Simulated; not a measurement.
# ScPt3: a response run at many settings

The task, for ScPt3: relax the cell, tighten the relaxation for response calculations and vary one setting at a time.

Program: an electronic-structure code. Level of theory: DFT PBE, scalar-relativistic, plane waves, PAW. These are calculated values, not measurements.

### Step 1. The structure to begin with

It takes space group Pm-3m (No. 221, cubic). Conventional cell: a = 3.954 Å, b = 3.954 Å, c = 3.954 Å, α = 90.00°, β = 90.00°, γ = 90.00°. Around Sc (site symmetry m-3m) lie 12 Pt at 2.80 Å. Pt (site symmetry 4/mmm) has 4 Sc at 2.80 Å and 8 Pt at 2.80 Å as nearest neighbours.

Structure file:

```cif
data_structure
_symmetry_space_group_name_H-M 'Pm-3m'
_symmetry_Int_Tables_number 221
_cell_length_a 3.9540
_cell_length_b 3.9540
_cell_length_c 3.9540
_cell_angle_alpha 90.000
_cell_angle_beta 90.000
_cell_angle_gamma 90.000
_cell_volume 61.82
loop_
_atom_site_label
_atom_site_type_symbol
_atom_site_symmetry_multiplicity
_atom_site_Wyckoff_symbol
_atom_site_fract_x
_atom_site_fract_y
_atom_site_fract_z
_atom_site_occupancy
Sc1 Sc 1 a 0.00000 0.00000 0.00000 1
Pt1 Pt 3 c 0.00000 0.50000 0.50000 1
```

Source of the structure: the Crystallography Open Database.

### Step 2. Probe: one point at the start

Contents of input.yaml:

```yaml
crystal:
  lattice:
    - [3.954, 0.0, 0.0]
    - [0.0, 3.954, 0.0]
    - [0.0, 0.0, 3.954]
  atoms:
    - { symbol: Sc, position: [0.0, 0.0, 0.0] }
    - { symbol: Pt, position: [0.0, 0.5, 0.5] }
    - { symbol: Pt, position: [0.5, 0.0, 0.5] }
    - { symbol: Pt, position: [0.5, 0.5, 0.0] }
basis:
  ecutwfc: 420
kpoints:
  mp_grid: { grid: [4, 4, 4] }
hamiltonian:
  xc: pbe
scf:
  occupations: { method: gaussian, width: 0.1 }
output:
  forces: true
  stress: true
  eigenvalues: true
```

Started as:

```
> dft run input.yaml --threads 1 --pin off --max-ram 2560MiB --backend cpu --events-out ev --progress --plain --runs-dir out
```

Standard output (excerpt; [...] marks lines left out):

```text
Warning: RAYON_NUM_THREADS=1 ignored (pool sized by the plan → 1); use --threads N
[...]
Pseudopotentials: kind: paw
Pseudopotential: Sc, paw, valence charge 11, recommended cutoff 420 eV (normal), Sc.paw
Pseudopotential: Pt, paw, valence charge 18, recommended cutoff 420 eV (normal), Pt.paw
Functional definition: PBE
[...]
Crystal: 4 atoms, lattice volume = 61.817 Å³
Basis set: ecut = 420 eV, 1213 PW (Γ), exchange–correlation on 54×54×54 points (8 copies of the dense FFT grid, shifted against one another)
Bands: 39, of which v1, the nominal top of the filled ones, is band 33 counted from 1 (32 counted from 0)
Symmetry: 48 space group operations
Space group: Pm-3m (ITA 221), of the structure as read, at distance tolerance 4.0e-5 Å
[...]
SCF converged after 6 iterations
Free energy (F): -39708.978139 eV
[...]
E sigma→0 (E₀):  -39708.972350 eV
Entropy (-TS):   -0.011578 eV (-2.895 meV/atom)
Fermi energy:    20.820459 eV
[...]
--- Forces (eV/Å), atoms counted from 1 ---
  atom   1  Sc    -0.00000000     0.00000000     0.00000000
  atom   2  Pt     0.00000000    -0.00000000     0.00000000
  atom   3  Pt     0.00000000    -0.00000000     0.00000000
  atom   4  Pt    -0.00000000     0.00000000     0.00000000
[...]
--- Stress (GPa, compression-positive) ---
        8.380916      -0.000000       0.000000
       -0.000000       8.380916       0.000000
        0.000000       0.000000       8.380916
  P = ⅓ Tr σ = 8.3809 GPa (83.809 kbar)
--- Band table (eV; the first three rows and the last of 10) ---
[...]
```

Wall time 0.88 s (1 thread of AMD EPYC 9R14 (Zen 4), shared host); peak memory 0.37 GiB.

Read-out: pressure 8.4 GPa, largest force 0.00 eV/Å, gap on this mesh none (metal). Stress or forces are large, so a loose relaxation on a coarse mesh comes first.

### Step 3. A loose first relaxation

input.yaml: that of step 2 with these lines changed.

```diff
@@ -13,3 +13,3 @@
 kpoints:
-  mp_grid: { grid: [4, 4, 4] }
+  mp_grid: { grid: [6, 6, 6] }
 hamiltonian:
@@ -22 +22,6 @@
   eigenvalues: true
+relax:
+  adjacent_minimum: "off"
+  f_tol: 0.05
+  max_steps: 80
+  cell: { stress_tol: 0.5 }
```

Started as:

```
> dft run input.yaml --threads 1 --pin off --max-ram 2560MiB --backend cpu --events-out ev --progress --plain --runs-dir out
```

Standard output:

```text
Warning: RAYON_NUM_THREADS=1 ignored (pool sized by the plan → 1); use --threads N
Engine: dft, x86_64-unknown-linux-gnu
[... 4 set-up lines as earlier in the session ...]
  parameter kappa = 0.804
  parameter beta = 0.06672455060314922
  exchange = pbe_x(kappa = kappa, mu = beta*pi^2/3)
  correlation = pbe_c(beta = beta)
Crystal: 4 atoms, lattice volume = 61.817 Å³
Basis set: ecut = 420 eV, 1213 PW (Γ), exchange–correlation on 54×54×54 points (8 copies of the dense FFT grid, shifted against one another)
Bands: 39, of which v1, the nominal top of the filled ones, is band 33 counted from 1 (32 counted from 0)
[... 2 set-up lines as earlier in the session ...]
k-points: 20 of 216
Non-local potential: Sc, projectors of the file, l = 0: 3, l = 1: 2, l = 2: 3, l = 3: 1
Non-local potential: Pt, projectors of the file, l = 0: 3, l = 1: 2, l = 2: 2, l = 3: 1
PAW form: soft (Blöchl's): semilocal exchange-correlation on the pseudo side does not see the compensation charge
PAW one-centre angular grid: Sc, 590 points (default); XC on 64 Gauss nodes
PAW one-centre angular grid: Pt, 590 points (default); XC on 64 Gauss nodes
Initial density: superposition of atomic densities (neutral atoms: chi_scale 0, normalization atom), corrected by the library's trained network
Initial wavefunctions: pseudopotential atomic-orbital guess
Functional: x = pbe(κ = 0.804, μ = 0.2195149727645171), c = pbe(β = 0.06672455060314922)
SCF iter   1: F=—  HF=-39708.990858 eV  |F-HF|=—  |Δ(HF+E_count)|=         —  Δρ=4.47e-3  dr2=2.10e-2  ethr=1.77e-3  ⟨swp⟩=5.0  Hψ=2436  notcnv=0
preconditioner: auto → Kerker (q_TF=auto, 2.751 Å⁻¹)  [metal: Δε(μ)=0.066 eV  Ē_g=10.063 eV  σ=0.100 eV  W_gap=0.36  n_scr=18 (ndim 8)  ℏωp=29.5 eV  f_vac=0.000  D(μ)=3.25/eV (n_scr^D=26)]
SCF iter   2: F=—  HF=-39708.991999 eV  |F-HF|=—  |Δ(HF+E_count)|=   1.14e-3  Δρ=2.54e-3  dr2=7.64e-3  ethr=3.23e-5  ⟨swp⟩=1.7  Hψ=1076  notcnv=0
SCF iter   3: F=—  HF=-39708.991163 eV  |F-HF|=—  |Δ(HF+E_count)|=   8.37e-4  Δρ=4.62e-4  dr2=2.07e-4  ethr=1.18e-5  ⟨swp⟩=1.9  Hψ=895  notcnv=0
SCF iter   4: F=—  HF=-39708.991116 eV  |F-HF|=—  |Δ(HF+E_count)|=   4.67e-5  Δρ=1.08e-4  dr2=1.54e-5  ethr=3.19e-7  ⟨swp⟩=2.0  Hψ=1069  notcnv=0
SCF iter   5: F=—  HF=-39708.991088 eV  |F-HF|=—  |Δ(HF+E_count)|=   2.78e-5  Δρ=2.95e-5  dr2=3.24e-7  ethr=2.36e-8  ⟨swp⟩=2.1  Hψ=1036  notcnv=0
SCF iter   6: F=-39708.991088 eV  HF=-39708.991088 eV  |F-HF|=1.37e-8  |Δ(HF+E_count)|=   5.72e-8  Δρ=6.30e-6  dr2=3.02e-8  ethr=1.54e-10  ⟨swp⟩=7.0  Hψ=2826  notcnv=0
SCF 1 converged in 6 iterations: F = -39708.991088 eV  dr2 = 3.02e-8
relax step   1: F+E_penalty+E_count = -39708.99108827 eV  Δ(F+E_penalty+E_count) = +0.000e0 eV  max|allowed force component| = 5.450e-29 eV/Å  Δτ_max = 0.0000 Å  P = +8.450 GPa  Ω = 61.817 Å³  (6 SCF iters, dr2 threshold 1.00e-7 eV, accepted)
Crystal: 4 atoms, lattice volume = 68.277 Å³
Basis set: ecut = 420 eV, 1357 PW (Γ), exchange–correlation on 54×54×54 points (8 copies of the dense FFT grid, shifted against one another)
Initial density: handed on by an earlier stage of this run
Initial wavefunctions: those handed on with the density
iter 1 solved again at ethr=1.41e-3 eV; its pass at ethr=3.10e-3 eV (dr2=9.18e-1 eV) is discarded
SCF iter   1: F=—  HF=-39709.084060 eV  |F-HF|=—  |Δ(HF+E_count)|=         —  Δρ=2.54e-2  dr2=9.30e-1  ethr=1.41e-3  ⟨swp⟩=1.0  Hψ=3288  notcnv=0
preconditioner: auto → Kerker (q_TF=auto, 2.706 Å⁻¹)  [metal: Δε(μ)=0.018 eV  Ē_g=9.728 eV  σ=0.100 eV  W_gap=0.10  n_scr=26 (ndim 8)  ℏωp=28.1 eV  f_vac=0.000  D(μ)=4.04/eV (n_scr^D=32)]
SCF iter   2: F=—  HF=-39708.977618 eV  |F-HF|=—  |Δ(HF+E_count)|=   1.06e-1  Δρ=1.46e-2  dr2=3.54e-1  ethr=1.41e-3  ⟨swp⟩=2.0  Hψ=887  notcnv=0
SCF iter   3: F=—  HF=-39708.914002 eV  |F-HF|=—  |Δ(HF+E_count)|=   6.36e-2  Δρ=2.40e-3  dr2=5.29e-3  ethr=5.44e-4  ⟨swp⟩=2.0  Hψ=1123  notcnv=0  defer=2
SCF iter   4: F=—  HF=-39708.912967 eV  |F-HF|=—  |Δ(HF+E_count)|=   1.03e-3  Δρ=7.32e-4  dr2=9.81e-4  ethr=8.14e-6  ⟨swp⟩=2.2  Hψ=1215  notcnv=0  defer=2
SCF iter   5: F=—  HF=-39708.912851 eV  |F-HF|=—  |Δ(HF+E_count)|=   1.16e-4  Δρ=3.78e-4  dr2=1.52e-4  ethr=1.51e-6  ⟨swp⟩=2.0  Hψ=1022  notcnv=0  defer=2
SCF iter   6: F=—  HF=-39708.912933 eV  |F-HF|=—  |Δ(HF+E_count)|=   8.23e-5  Δρ=3.82e-5  dr2=1.76e-6  ethr=2.34e-7  ⟨swp⟩=1.6  Hψ=881  notcnv=0  defer=2
SCF iter   7: F=-39708.912933 eV  HF=-39708.912933 eV  |F-HF|=5.38e-8  |Δ(HF+E_count)|=   1.56e-7  Δρ=1.13e-5  dr2=1.26e-7  ethr=6.15e-10  ⟨swp⟩=6.0  Hψ=2945  notcnv=0
SCF 2 converged in 7 iterations: F = -39708.912933 eV  dr2 = 1.26e-7
relax step   2: F+E_penalty+E_count = -39708.91293316 eV  Δ(F+E_penalty+E_count) = +7.816e-2 eV  max|allowed force component| = 1.173e-28 eV/Å  Δτ_max = 0.0000 Å  P = -10.263 GPa  Ω = 68.277 Å³  energy of the carried Pulay correction = -2.645e-3 eV  (7 SCF iters, dr2 threshold 4.00e-7 eV, rejected (line search))
Crystal: 4 atoms, lattice volume = 64.576 Å³
Basis set: ecut = 420 eV, 1237 PW (Γ), exchange–correlation on 54×54×54 points (8 copies of the dense FFT grid, shifted against one another)
iter 1 solved again at ethr=4.78e-4 eV; its pass at ethr=3.10e-3 eV (dr2=3.11e-1 eV) is discarded
SCF iter   1: F=—  HF=-39709.103009 eV  |F-HF|=—  |Δ(HF+E_count)|=         —  Δρ=1.53e-2  dr2=3.13e-1  ethr=4.78e-4  ⟨swp⟩=1.0  Hψ=3179  notcnv=0
preconditioner: auto → Kerker (q_TF=auto, 2.731 Å⁻¹)  [metal: Δε(μ)=0.048 eV  Ē_g=9.698 eV  σ=0.100 eV  W_gap=0.26  n_scr=26 (ndim 8)  ℏωp=28.9 eV  f_vac=0.000  D(μ)=3.31/eV (n_scr^D=26)]
SCF iter   2: F=—  HF=-39709.067338 eV  |F-HF|=—  |Δ(HF+E_count)|=   3.57e-2  Δρ=8.32e-3  dr2=1.05e-1  ethr=4.78e-4  ⟨swp⟩=2.0  Hψ=887  notcnv=0
SCF iter   3: F=—  HF=-39709.051246 eV  |F-HF|=—  |Δ(HF+E_count)|=   1.61e-2  Δρ=1.78e-3  dr2=2.16e-3  ethr=1.61e-4  ⟨swp⟩=2.0  Hψ=1105  notcnv=0
SCF iter   4: F=—  HF=-39709.050758 eV  |F-HF|=—  |Δ(HF+E_count)|=   4.88e-4  Δρ=9.65e-4  dr2=1.13e-3  ethr=3.32e-6  ⟨swp⟩=2.1  Hψ=1334  notcnv=0  defer=1
SCF iter   5: F=—  HF=-39709.050608 eV  |F-HF|=—  |Δ(HF+E_count)|=   1.50e-4  Δρ=2.75e-4  dr2=4.94e-5  ethr=1.73e-6  ⟨swp⟩=2.0  Hψ=965  notcnv=0  defer=1
SCF iter   6: F=—  HF=-39709.050654 eV  |F-HF|=—  |Δ(HF+E_count)|=   4.59e-5  Δρ=8.53e-5  dr2=5.21e-6  ethr=7.59e-8  ⟨swp⟩=2.0  Hψ=1018  notcnv=0  defer=1
SCF iter   7: F=—  HF=-39709.050642 eV  |F-HF|=—  |Δ(HF+E_count)|=   1.18e-5  Δρ=7.02e-6  dr2=3.98e-8  ethr=8.01e-9  ⟨swp⟩=2.0  Hψ=956  notcnv=0  defer=1
SCF iter   8: F=-39709.050642 eV  HF=-39709.050642 eV  |F-HF|=1.46e-9  |Δ(HF+E_count)|=   1.90e-9  Δρ=2.12e-6  dr2=3.21e-9  ethr=6.15e-12  ⟨swp⟩=4.6  Hψ=2510  notcnv=0
SCF 3 converged in 8 iterations: F = -39709.050642 eV  dr2 = 3.21e-9
relax step   3: F+E_penalty+E_count = -39709.05064191 eV  Δ(F+E_penalty+E_count) = -5.955e-2 eV  max|allowed force component| = 5.916e-30 eV/Å  Δτ_max = 0.0000 Å  P = -0.980 GPa  Ω = 64.576 Å³  energy of the carried Pulay correction = -1.162e-3 eV  (8 SCF iters, accepted)
Crystal: 4 atoms, lattice volume = 64.278 Å³
iter 1 solved again at ethr=3.88e-6 eV; its pass at ethr=3.10e-3 eV (dr2=2.52e-3 eV) is discarded
SCF iter   1: F=—  HF=-39709.052123 eV  |F-HF|=—  |Δ(HF+E_count)|=         —  Δρ=1.41e-3  dr2=2.63e-3  ethr=3.88e-6  ⟨swp⟩=1.0  Hψ=2433  notcnv=0
preconditioner: auto → Kerker (q_TF=auto, 2.733 Å⁻¹)  [metal: Δε(μ)=0.062 eV  Ē_g=9.836 eV  σ=0.100 eV  W_gap=0.34  n_scr=26 (ndim 8)  ℏωp=28.9 eV  f_vac=0.000  D(μ)=3.85/eV (n_scr^D=32)]
SCF iter   2: F=—  HF=-39709.051865 eV  |F-HF|=—  |Δ(HF+E_count)|=   2.58e-4  Δρ=7.50e-4  dr2=8.56e-4  ethr=3.88e-6  ⟨swp⟩=1.0  Hψ=780  notcnv=0
SCF iter   3: F=—  HF=-39709.051735 eV  |F-HF|=—  |Δ(HF+E_count)|=   1.30e-4  Δρ=1.31e-4  dr2=2.05e-5  ethr=1.32e-6  ⟨swp⟩=1.6  Hψ=846  notcnv=0
SCF iter   4: F=—  HF=-39709.051754 eV  |F-HF|=—  |Δ(HF+E_count)|=   1.85e-5  Δρ=3.89e-5  dr2=1.13e-6  ethr=3.15e-8  ⟨swp⟩=2.0  Hψ=1089  notcnv=0
iter 5 did not close the SCF: its close was put off for the readings that it lacked (scf_convergence_deferred on its scf_iter line)
SCF iter   5: F=-39709.051754 eV  HF=-39709.051754 eV  |F-HF|=7.75e-8  |Δ(HF+E_count)|=   7.34e-8  Δρ=1.33e-5  dr2=1.15e-7  ethr=1.73e-9  ⟨swp⟩=2.3  Hψ=1195  notcnv=0
SCF iter   6: F=-39709.051754 eV  HF=-39709.051754 eV  |F-HF|=1.22e-9  |Δ(HF+E_count)|=   2.25e-8  Δρ=2.30e-6  dr2=3.58e-9  ethr=1.77e-10  ⟨swp⟩=1.9  Hψ=2377  notcnv=0
SCF 4 converged in 6 iterations: F = -39709.051754 eV  dr2 = 3.58e-9
relax step   4: F+E_penalty+E_count = -39709.05175356 eV  Δ(F+E_penalty+E_count) = -1.112e-3 eV  max|allowed force component| = 1.177e-29 eV/Å  Δτ_max = 0.0000 Å  P = -0.078 GPa  Ω = 64.278 Å³  energy of the carried Pulay correction = -1.039e-3 eV  (6 SCF iters, dr2 threshold 4.00e-7 eV, accepted)
Initial wavefunctions: pseudopotential atomic-orbital guess (no wavefunctions were taken with the density)
iter 1 solved again at ethr=1.57e-8 eV; its pass at ethr=3.10e-3 eV (dr2=1.02e-5 eV) is discarded
SCF iter   1: F=—  HF=-39709.052682 eV  |F-HF|=—  |Δ(HF+E_count)|=         —  Δρ=1.69e-4  dr2=1.28e-6  ethr=1.57e-8  ⟨swp⟩=3.3  Hψ=4588  notcnv=0
preconditioner: auto → Kerker (q_TF=auto, 2.733 Å⁻¹)  [metal: Δε(μ)=0.049 eV  Ē_g=9.846 eV  σ=0.100 eV  W_gap=0.27  n_scr=26 (ndim 8)  ℏωp=28.9 eV  f_vac=0.000  D(μ)=3.90/eV (n_scr^D=32)]
SCF iter   2: F=—  HF=-39709.052725 eV  |F-HF|=—  |Δ(HF+E_count)|=   4.34e-5  Δρ=8.66e-5  dr2=3.32e-7  ethr=1.96e-9  ⟨swp⟩=2.9  Hψ=1429  notcnv=0
iter 3 did not close the SCF: its close was put off for the readings that it lacked (scf_convergence_deferred on its scf_iter line)
SCF iter   3: F=-39709.052734 eV  HF=-39709.052734 eV  |F-HF|=2.83e-9  |Δ(HF+E_count)|=   9.03e-6  Δρ=3.29e-6  dr2=3.44e-9  ethr=5.11e-10  ⟨swp⟩=3.0  Hψ=1423  notcnv=0
iter 4 did not close the SCF: its close was put off for the readings that it lacked (scf_convergence_deferred on its scf_iter line)
SCF iter   4: F=-39709.052734 eV  HF=-39709.052734 eV  |F-HF|=4.29e-10  |Δ(HF+E_count)|=   4.72e-9  Δρ=5.88e-7  dr2=5.28e-10  ethr=5.29e-12  ⟨swp⟩=2.4  Hψ=1091  notcnv=0
iter 5 did not close the SCF: its close was put off for the readings that it lacked (scf_convergence_deferred on its scf_iter line)
SCF iter   5: F=-39709.052734 eV  HF=-39709.052734 eV  |F-HF|=2.18e-11  |Δ(HF+E_count)|=  6.55e-11  Δρ=1.28e-7  dr2=1.93e-11  ethr=1.00e-12  ⟨swp⟩=1.6  Hψ=816  notcnv=0
SCF iter   6: F=-39709.052734 eV  HF=-39709.052734 eV  |F-HF|=7.28e-12  |Δ(HF+E_count)|=    0.00e0  Δρ=4.15e-8  dr2=1.25e-12  ethr=1.00e-12  ⟨swp⟩=1.1  Hψ=1642  notcnv=0
SCF 5 converged in 6 iterations: F = -39709.052734 eV  dr2 = 1.25e-12
relax step   5: F+E_penalty+E_count = -39709.05273425 eV  Δ(F+E_penalty+E_count) = -9.807e-4 eV  max|allowed force component| = 1.170e-29 eV/Å  Δτ_max = 0.0000 Å  P = -0.090 GPa  Ω = 64.278 Å³  stress off target by 9.04e-2 GPa  SCF on the basis re-selected at this cell (its energy is not comparable with the rows above)  (6 SCF iters)
basis re-selected at this cell: Δ(F+E_penalty+E_count) = -9.807e-4 eV, ΔP = -0.013 GPa vs the last step (what re-selecting the basis moved, of the pressure what is left beyond the Pulay correction that the steps carried, after the strain that the cell walked since its last selection, with what the two solves' SCF thresholds leave and, on support functions, any second-order correction that the steps lacked; it is no measure of the basis error at this ecutwfc). This SCF's stress stands 9.04e-2 GPa from its target on what of the cell is left free (relax.cell.stress_tol is 5.00e-1 GPa) and its largest allowed force component is 1.17e-29 eV/Å (relax.f_tol is 5.00e-2 eV/Å): within both
SCF converged after 6 iterations
Free energy (F): -39709.052734 eV
Harris-Foulkes:  -39709.052734 eV  (|F-HF|=7.28e-12)
Internal energy: -39709.033230 eV  (E = F + TS)
E sigma→0 (E₀):  -39709.042982 eV
Entropy (-TS):   -0.019505 eV (-4.876 meV/atom)
Fermi energy:    19.820579 eV
--- Per-component energies (eV) ---
  E_band       = -614.350969
  E_kinetic    = 2177.184410
  E_local      = -5556.477512  (includes V_loc(G=0)·N_el)
  E_nonlocal   = 677.798422
  E_hartree    = 2055.122792
  E_xc         = -893.000431
  E_vxc        = -1042.074873  (∫ρ·V_xc dr)
  E_paw        = -29316.552301  (= ΣΔE_a)
  E_vpaw       = -981.027611  (= ΣTr[D̂ρ^β])
  E_aug_tail   = 0.000625  (compensation charges beyond the density's cutoff)
  E_ewald      = -8853.109234
  E_smearing   = -0.019505  (= −TS)
  E_closure    = 0.000000  (closes the sum)
  Σ components = -39709.052734   (vs F -39709.052734, Δ=0.00e0)
--- Forces (eV/Å), atoms counted from 1 ---
  atom   1  Sc     0.00000000     0.00000000    -0.00000000
  atom   2  Pt    -0.00000000     0.00000000     0.00000000
  atom   3  Pt    -0.00000000    -0.00000000     0.00000000
  atom   4  Pt    -0.00000000    -0.00000000     0.00000000
  max |Σ_I F_I| component: 2.89e-29 eV/Å
--- Stress (GPa, compression-positive) ---
       -0.090381       0.000000      -0.000000
        0.000000      -0.090381      -0.000000
       -0.000000      -0.000000      -0.090381
  P = ⅓ Tr σ = -0.0904 GPa (-0.904 kbar)
--- Band table (eV; the first three rows and the last of 20) ---
  k-point 0: bands = ["-78.3590", "-78.3348", "-78.3348", "-32.6976", "-32.6976", "-32.6976", "-32.5375", "-32.5375", "-32.5375", "-32.4459", "-32.4459", "-32.4459", "-29.2138", "-7.8525", "-7.8525", "-7.8525", "11.0698", "13.8535", "14.1161", "14.1161", "14.3846", "14.3846", "14.3846", "17.2470", "17.2470", "17.2470", "18.8725", "18.8725", "19.8478", "20.3257", "20.3257", "20.3257", "22.2946", "22.2946", "22.2946", "23.1060", "23.1060", "24.1449", "24.1449"]
  k-point 1: bands = ["-78.3576", "-78.3362", "-78.3348", "-32.6882", "-32.6882", "-32.6821", "-32.5402", "-32.5402", "-32.5381", "-32.4641", "-32.4527", "-32.4527", "-29.2116", "-7.8651", "-7.8544", "-7.8544", "11.4138", "14.0574", "14.2358", "14.3971", "14.4998", "14.5908", "14.5908", "17.0653", "17.3225", "17.3225", "18.6016", "18.8940", "19.3287", "19.3287", "19.5622", "20.3265", "20.5938", "22.4334", "22.4334", "22.9667", "23.2608", "24.1200", "24.8182"]
  k-point 2: bands = ["-78.3539", "-78.3399", "-78.3347", "-32.6660", "-32.6660", "-32.6388", "-32.5489", "-32.5489", "-32.5393", "-32.5128", "-32.4665", "-32.4665", "-29.2073", "-7.8902", "-7.8582", "-7.8582", "12.3442", "14.3997", "14.5768", "14.7900", "15.1337", "15.1897", "15.1897", "16.6451", "17.2547", "17.2547", "17.8973", "18.1235", "18.1235", "18.3768", "18.6147", "19.0954", "20.3280", "21.9113", "21.9113", "22.6689", "22.9010", "24.0752", "26.6315"]
  k-point 19: bands = ["-78.3428", "-78.3428", "-78.3428", "-32.7824", "-32.6658", "-32.6658", "-32.6658", "-32.4649", "-32.4649", "-32.4501", "-32.4501", "-32.4501", "-29.2097", "-7.8741", "-7.8741", "-7.8741", "13.6536", "13.6536", "13.6536", "14.2757", "16.3395", "16.3395", "16.3395", "17.2212", "17.2212", "17.2212", "17.8132", "17.8132", "19.6616", "19.9022", "19.9022", "19.9022", "20.2801", "20.2801", "20.2801", "22.4085", "22.4085", "22.4085", "23.6862"]
--- Relaxed structure (4 steps of the walk, 3 accepted, 1 SCFs on fresh bases) ---
  F+E_penalty+E_count = -39709.05273425 eV   max|allowed force component| = 1.170e-29 eV/Å   (the final SCF, on the basis selected at the relaxed cell)
  cell:  # Å, volume = 64.2779 Å³
    - [4.005780989620954, 8.024708101613482e-34, 7.703719777548943e-34]
    - [1.0592614694129797e-33, 4.005780989620954, 0.0]
    - [7.703719777548943e-34, 0.0, 4.005780989620954]
  atoms:
    - { symbol: Sc, position: [-5.27793294294382e-47, 7.210290905660955e-48, -1.8458344718492046e-48] }
    - { symbol: Pt, position: [2.5658541216885078e-48, 0.5, 0.5] }
    - { symbol: Pt, position: [0.5, 2.5230898863270327e-48, 0.5] }
    - { symbol: Pt, position: [0.5, 0.5, 1.8281710617030618e-48] }
```

It took 7.6 s on 1 thread of AMD EPYC 9R14 (Zen 4), shared host; peak memory 0.42 GiB.

The steps of the relaxation:

```csv
step,energy from step 1 (eV/cell),largest force component (eV/Å),pressure (GPa),volume (Å³)
1,0.0000,0.0000,8.45,61.82
2,0.0782,0.0000,-10.26,68.28
3,-0.0596,0.0000,-0.98,64.58
4,-0.0607,0.0000,-0.08,64.28
5,-0.0616,0.0000,-0.09,64.28
```

Step 1 is the start. Step 5 repeats the geometry before it on a plane-wave basis chosen anew for that cell, so its energy need not be comparable with the rows above. Step 2 was tried and not accepted.

|  | before | after | change |
| --- | --- | --- | --- |
| a (Å) | 3.954 | 4.006 | +1.3 % |
| b (Å) | 3.954 | 4.006 | +1.3 % |
| c (Å) | 3.954 | 4.006 | +1.3 % |
| volume (Å³/atom) | 15.45 | 16.07 | +4.0 % |
| shortest distance (Å) | 2.796 | 2.833 | +1.3 % |
| space group (0.01 Å) | Pm-3m | Pm-3m | same |

The run keeps the 48 symmetry operations of the start, so it could not have lowered the symmetry.

(Part 1 of 4 ends here.)
